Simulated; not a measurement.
## Molecular dynamics of Cs$_{4}$P$_{4}$H$_{7}$O$_{16}$, charge -1

The input (input.yaml):

```yaml
crystal:
  lattice:
    - [-4.998453, -6.655253, 0.0]
    - [4.998453, -6.655253, 0.0]
    - [-2.48474, 0.0, 7.729805]
  atoms:
    - { symbol: Cs, position: [0.62028955, 0.65209451, 0.83124619] }
    - { symbol: Cs, position: [0.34367986, 0.36645763, 0.2436357] }
    - { symbol: H, position: [0.9444342, 0.7604972, 0.6665119] }
    - { symbol: H, position: [-0.0121133, 0.26934917, 0.43631556] }
    - { symbol: H, position: [0.00898949, 0.48641575, -0.04216425] }
    - { symbol: P, position: [0.12236558, 0.59101483, 0.74649199] }
    - { symbol: P, position: [0.79892986, 0.41439299, 0.28740554] }
    - { symbol: O, position: [0.03863134, 0.6433612, 0.59828644] }
    - { symbol: O, position: [0.85907177, 0.33367399, 0.45196965] }
    - { symbol: O, position: [0.29537632, 0.46402311, 0.66140365] }
    - { symbol: O, position: [0.61748431, 0.53287836, 0.36582382] }
    - { symbol: O, position: [0.09884174, 0.74901528, 0.88523648] }
    - { symbol: O, position: [-0.06026619, 0.47580974, 0.19398553] }
    - { symbol: O, position: [0.81381783, 0.23625569, 0.16024647] }
    - { symbol: O, position: [0.99791506, 0.49401352, 0.83285817] }
    - { symbol: Cs, position: [0.13305523, 0.08403674, 0.73416613] }
    - { symbol: Cs, position: [0.91395017, 0.88325157, 0.28887808] }
    - { symbol: H, position: [0.46937464, 0.30131358, 0.67624431] }
    - { symbol: H, position: [0.51323822, 0.70325477, 0.36755501] }
    - { symbol: H, position: [0.80644566, 0.25324577, 0.04017943] }
    - { symbol: H, position: [0.54517714, -0.04709426, 0.04959831] }
    - { symbol: P, position: [0.65867166, 0.09094512, 0.77234658] }
    - { symbol: P, position: [0.35637151, 0.89121063, 0.27213227] }
    - { symbol: O, position: [0.55281822, 0.18214921, 0.63693472] }
    - { symbol: O, position: [0.39888907, 0.80135288, 0.43102621] }
    - { symbol: O, position: [0.80242768, 0.94413369, 0.63815515] }
    - { symbol: O, position: [0.20889121, 0.05787626, 0.35972575] }
    - { symbol: O, position: [0.72022975, 0.2375333, 0.84024107] }
    - { symbol: O, position: [0.5307526, 0.92913097, 0.19314061] }
    - { symbol: O, position: [0.32294422, 0.76828551, 0.13478018] }
    - { symbol: O, position: [0.5315974, 0.05558196, 0.90750306] }
total_charge: -1
basis:
  ecutwfc: 420.0
kpoints:
  mp_grid: { grid: [1, 1, 1] }
hamiltonian:
  xc: pbe
scf:
  occupations: { method: fermi_dirac, width: 0.05 }
  lower_state_search: "off"
md:
  timestep: 0.75
  n_steps: 370
  ensemble: nve
  temperature: 1440.0
  initial_velocities: maxwell_boltzmann
  seed: 560288
```

Launched with:

```bash
$ dft run input.yaml --threads 1 --pin off --max-ram 3072MiB --backend cpu --events-out ev --progress --plain --runs-dir out
```

It goes on from the last frame of an earlier run, with new velocities.

Output, in part (step lines):

```
md step     0: t =     0.00 fs  T =  1440.0 K  F+E_penalty+E_count = -34906.96146347 eV  E_kin = 5.584032 eV  conserved = -34901.37743152 eV  (9 SCF iters)
md step     1: t =     0.75 fs  T =  1455.3 K  F+E_penalty+E_count = -34907.02258578 eV  E_kin = 5.643447 eV  conserved = -34901.37913883 eV  (9 SCF iters)
md step     2: t =     1.50 fs  T =  1460.7 K  F+E_penalty+E_count = -34907.04605720 eV  E_kin = 5.664215 eV  conserved = -34901.38184183 eV  (9 SCF iters)
md step     3: t =     2.25 fs  T =  1446.2 K  F+E_penalty+E_count = -34906.99304866 eV  E_kin = 5.608204 eV  conserved = -34901.38484492 eV  (9 SCF iters)
md step     4: t =     3.00 fs  T =  1403.3 K  F+E_penalty+E_count = -34906.82679194 eV  E_kin = 5.441764 eV  conserved = -34901.38502807 eV  (9 SCF iters)
md step     5: t =     3.75 fs  T =  1335.8 K  F+E_penalty+E_count = -34906.55838603 eV  E_kin = 5.180086 eV  conserved = -34901.37830018 eV  (7 SCF iters)
md step     6: t =     4.50 fs  T =  1270.3 K  F+E_penalty+E_count = -34906.29447907 eV  E_kin = 4.926159 eV  conserved = -34901.36831977 eV  (6 SCF iters)
md step     7: t =     5.25 fs  T =  1238.1 K  F+E_penalty+E_count = -34906.17047539 eV  E_kin = 4.800943 eV  conserved = -34901.36953189 eV  (6 SCF iters)
[... lines left out ...]
md step   370: t =   277.50 fs  T =   977.2 K  F+E_penalty+E_count = -34905.16627351 eV  E_kin = 3.789569 eV  conserved = -34901.37670476 eV  (8 SCF iters)
```

The steps, from the saved trajectory:

```csv
time (fs),T (K),potential energy less start (eV),conserved less start (meV/atom)
0.0,1440,0.000,0.00
9.0,1190,0.973,0.15
18.0,1191,0.968,0.03
27.0,1367,0.273,-0.35
36.0,1063,1.476,0.38
45.0,1191,0.960,-0.23
54.0,1172,1.031,-0.29
63.0,1064,1.453,-0.17
72.0,947,1.909,-0.02
81.0,828,2.376,0.13
90.0,1153,1.101,-0.41
99.0,1178,1.009,-0.28
108.0,997,1.722,0.13
117.0,950,1.902,0.10
126.0,1045,1.537,0.22
135.0,1130,1.202,-0.05
144.0,1223,0.841,-0.02
153.0,1067,1.472,0.87
162.0,1150,1.125,-0.03
171.0,1110,1.275,-0.13
180.0,1156,1.099,-0.03
189.0,981,1.786,0.26
198.0,1157,1.099,0.06
207.0,1000,1.710,0.14
216.0,992,1.734,-0.09
225.0,796,2.505,0.28
234.0,926,1.991,-0.04
243.0,1017,1.651,0.33
252.0,935,1.966,0.28
261.0,967,1.843,0.35
270.0,959,1.856,-0.34
```

All steps were run. The conserved energy stayed within 0.87 meV per atom of its start (net change 0.023 meV per atom), so there is no drift, though single steps change it by up to 41 meV in the whole system, a sign of fast motions only just resolved. A run of 0.28 ps of so small a system gives no equilibrium averages. Limits of this set-up: coarse k mesh, charged cell in a uniform background, uncorrected.

Mean squared displacements from the first frame to the last, about the centre of mass: Cs 0.85 Å², H 1.14 Å², P 0.91 Å², O 1.30 Å².

Last frame:

```xyz
31
Lattice="-4.9985 -6.6553 0.0000 4.9985 -6.6553 0.0000 -2.4847 0.0000 7.7298" Properties=species:S:1:pos:R:3
Cs -1.621 -7.483 5.613
Cs -0.844 -4.750 2.347
H -1.941 -11.802 5.076
H -1.639 -1.597 2.635
H 2.949 -3.448 -0.166
P 1.022 -5.314 6.199
P -3.945 -8.511 2.087
O 2.083 -5.498 5.101
O -5.299 -8.161 2.573
O -0.295 -4.736 5.468
O -3.011 -8.888 3.310
O 1.048 -6.536 7.018
O 1.057 -2.828 0.984
O -3.436 -7.113 1.574
O -3.748 -10.634 7.255
Cs -1.090 -1.931 5.433
Cs -0.900 -11.756 2.445
H -2.346 -4.766 6.180
H -0.837 -8.502 2.816
H -2.658 -7.131 0.857
H -2.615 -3.190 0.026
P -4.541 -4.814 6.377
P 1.229 -8.445 1.865
O -3.056 -4.938 5.471
O 0.171 -8.860 3.034
O -0.678 -11.773 5.278
O -2.614 -1.541 2.923
O -4.449 -5.835 7.548
O 1.549 -9.721 0.972
O 0.651 -7.335 0.920
O -4.413 -3.392 6.873
```

The run took 24 min on 1 thread of Arm Neoverse V1, on a shared host, peak memory 0.58 GiB.
